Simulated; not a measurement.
This script for a check of forces and pressure against finite differences of Sc3Hg (distorted cell) with the DFT code, driven from Python holds a mistake.

`sc3hg.py`:
```python
# -*- coding: utf-8 -*-
import dft as az
import numpy as np

XC = 'pbesol'
SMEARING_WIDTH = 0.1
ECUT = 540
MESH = (4, 4, 4)
TOLERANCE = 1e-09

VECTORS = np.array([
    [4.62726, -0.07175, 0.11036],
    [-0.07175, 4.47482, -0.05678],
    [0.11036, -0.05678, 4.56229],
])
SITES = [
    ('Sc', (0.99327, 0.51431, 0.47397)),
    ('Sc', (0.52229, 0.00361, 0.51072)),
    ('Sc', (0.5185, 0.51331, 0.9713)),
    ('Hg', (0.99663, 0.00636, 0.02342)),
]


def on_lattice(cell):
    crystal = az.Crystal(lattice=az.Lattice.of(cell))
    for symbol, position in SITES:
        crystal = crystal.atom(symbol, position)
    return crystal

def solve(crystal):
    return (
        crystal.calculation()
        .functional(XC)
        .occupations(az.OccupationsMethod.FERMI_DIRAC, width=SMEARING_WIDTH)
        .basis(ECUT, xc_grid=2)
        .kpoints(*MESH)
        .scf(tolerance=TOLERANCE)
        .forces()
        .run(threads=1)
    ).report


centre = solve(on_lattice(VECTORS))
start = on_lattice(VECTORS)
print(f'force on atom 2 along x: analytic {centre["forces_ev_ang"][2][0]:.4f} eV/A')
for h in (0.004, 0.016):
    shift = np.eye(3)[0] * h @ np.linalg.inv(VECTORS)
    plus, minus = (solve(start.move(2, to=np.array(SITES[2][1]) + sign * shift))['lagrangian_ev'] for sign in (1, -1))
    print(f'  step {h} A: numerical {-(plus - minus) / (2 * h):.4f} eV/A')
volume = abs(np.linalg.det(VECTORS))
larger, smaller = (solve(on_lattice(VECTORS * (1 + sign * 0.005) ** (1 / 3)))['lagrangian_ev'] for sign in (1, -1))
numerical = -(larger - smaller) / (0.01 * volume) * 160.21766
print(f'pressure: analytic {np.trace(centre["stress_gpa"]) / 3:.3f}, numerical {numerical:.3f} GPa')
```

Running `python sc3hg.py` prints:
```text
force on atom 2 along x: analytic -0.3280 eV/A
  step 0.004 A: numerical -0.3280 eV/A
  step 0.016 A: numerical -0.3281 eV/A
Traceback (most recent call last):
  File "sc3hg.py", line 53, in <module>
    print(f'pressure: analytic {np.trace(centre["stress_gpa"]) / 3:.3f}, numerical {numerical:.3f} GPa')
                                         ~~~~~~^^^^^^^^^^^^^^
KeyError: 'stress_gpa'
```

Why does it end like this?

The fault: the script reads a product that it never asked for. Mended:

```diff
--- before
+++ after
@@ -38,2 +38,3 @@
         .forces()
+        .stress()
         .run(threads=1)
```

With that change:

```console
$ python sc3hg.py
DeckWarning: output.stress: scf.convergence.dr2_threshold = 1e-9 eV is looser than the 4e-10 eV advised for a printed stress (1e-10 eV for each atom of the cell: 4). What an SCF threshold leaves in a stress goes as its square root, and in the free energy as [...]
force on atom 2 along x: analytic -0.3280 eV/A
  step 0.004 A: numerical -0.3280 eV/A
  step 0.016 A: numerical -0.3281 eV/A
pressure: analytic -4.891, numerical -4.890 GPa
```
(Warnings from the package without file and line, shortened.)

Reading the output:
- The mesh is modest for a metal, so energies can be off by several to tens of meV an atom and pressures by half a GPa or more; differences at equal mesh fare better.
- Pressure is positive in compression.
- Spin-orbit coupling, which matters for elements this heavy, is left out.
- The cell is a database structure, distorted on purpose.
- The central difference errs as the square of the step, so the shorter step is the fairer test; what remains comes from the finite grid and the SCF threshold.
- Run time: 100 s on 1 thread of Arm Neoverse V1, on a shared host, peak memory 0.48 GiB.
